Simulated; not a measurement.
**K4Sn3P4: what a guessed cell relaxes into**

The task: take a trial cell of K4Sn3P4 to zero force and stress.

Computed with an electronic-structure code (DFT PBE, scalar-relativistic, plane waves, PAW, unless a step's input says otherwise).

**1. The structure to begin with**

Symmetry: P-43m, No. 215, cubic system. The conventional cell has a = 5.676 Å, b = 5.676 Å, c = 5.676 Å, α = 90.00°, β = 90.00°, γ = 90.00°. K (site symmetry 3m) has 3 Sn at 2.62 Å and 3 P at 2.65 Å as nearest neighbours. Sn (site symmetry -42m) is surrounded by 4 P at 2.44 Å and 4 K at 2.62 Å. P (site symmetry 3m) has 3 Sn at 2.44 Å and 3 K at 2.65 Å as nearest neighbours.

Coordinates:

```xyz
11
Lattice="5.6758 0.0000 0.0000 0.0000 5.6758 0.0000 0.0000 0.0000 5.6758" Properties=species:S:1:pos:R:3 pbc="T T T"
K     1.6556    1.6556    1.6556
K     1.6556    4.0202    4.0202
K     4.0202    1.6556    4.0202
K     4.0202    4.0202    1.6556
Sn    0.0000    0.0000    2.8379
Sn    2.8379    0.0000    0.0000
Sn    0.0000    2.8379    0.0000
P     1.3945    1.3945    4.2814
P     4.2814    4.2814    4.2814
P     1.3945    4.2814    1.3945
P     4.2814    1.3945    1.3945
```

Recipe of the guess: 3-, 4-connected net, the two elements on its two kinds of vertex, guests in its cages (P-43m, No. 215). The dimensions are guesses.

**2. A first look at the guess**

Contents of input.yaml:

```yaml
crystal:
  lattice:
    - [5.67583002, 0.0, 0.0]
    - [0.0, 5.67583002, 0.0]
    - [0.0, 0.0, 5.67583002]
  atoms:
    - { symbol: K, position: [0.2917, 0.2917, 0.2917] }
    - { symbol: K, position: [0.2917, 0.7083, 0.7083] }
    - { symbol: K, position: [0.7083, 0.2917, 0.7083] }
    - { symbol: K, position: [0.7083, 0.7083, 0.2917] }
    - { symbol: Sn, position: [0.0, 0.0, 0.5] }
    - { symbol: Sn, position: [0.5, 0.0, 0.0] }
    - { symbol: Sn, position: [0.0, 0.5, 0.0] }
    - { symbol: P, position: [0.245687, 0.245687, 0.754313] }
    - { symbol: P, position: [0.754313, 0.754313, 0.754313] }
    - { symbol: P, position: [0.245687, 0.754313, 0.245687] }
    - { symbol: P, position: [0.754313, 0.245687, 0.245687] }
basis:
  ecutwfc: 420
kpoints:
  mp_grid: { grid: [4, 4, 4] }
hamiltonian:
  xc: pbe
scf:
  occupations: { method: gaussian, width: 0.1 }
  lower_state_search: "off"
output:
  forces: true
  stress: true
  eigenvalues: true
```

Command:

```sh
$ dft run input.yaml --threads 1 --pin off --max-ram 2560MiB --backend cpu --events-out ev --progress --plain --runs-dir out
```

The program printed, cut to the lines that bear on the results:

```text
[...]
SCF converged after 7 iterations
Free energy (F): -27230.120127 eV
[...]
E sigma→0 (E₀):  -27230.111461 eV
Entropy (-TS):   -0.017332 eV (-1.576 meV/atom)
Fermi energy:    13.815179 eV
[...]
--- Forces (eV/Å), atoms counted from 1 ---
  atom   1  K      0.52507561     0.52507561     0.52507561
  atom   2  K      0.52507561    -0.52507561    -0.52507561
  atom   3  K     -0.52507561     0.52507561    -0.52507561
  atom   4  K     -0.52507561    -0.52507561     0.52507561
  atom   5  Sn     0.00000000    -0.00000000     0.00000000
  atom   6  Sn     0.00000000    -0.00000000    -0.00000000
  atom   7  Sn     0.00000000    -0.00000000     0.00000000
  atom   8  P     -0.31817382    -0.31817382     0.31817382
[...]
--- Stress (GPa, compression-positive) ---
       56.521711       0.000000       0.000000
        0.000000      56.521711      -0.000000
        0.000000       0.000000      56.521711
  P = ⅓ Tr σ = 56.5217 GPa (565.217 kbar)
--- Band table (eV; the first three rows and the last of 10) ---
[...]
```

It took 9.7 s on 1 thread of Arm Neoverse V2, shared host; peak memory 0.39 GiB.

The probe gives pressure 56.5 GPa, largest force 0.91 eV/Å, gap on this mesh none (metal). A cheap, loose relaxation comes first.

[end of part 1 of 4]
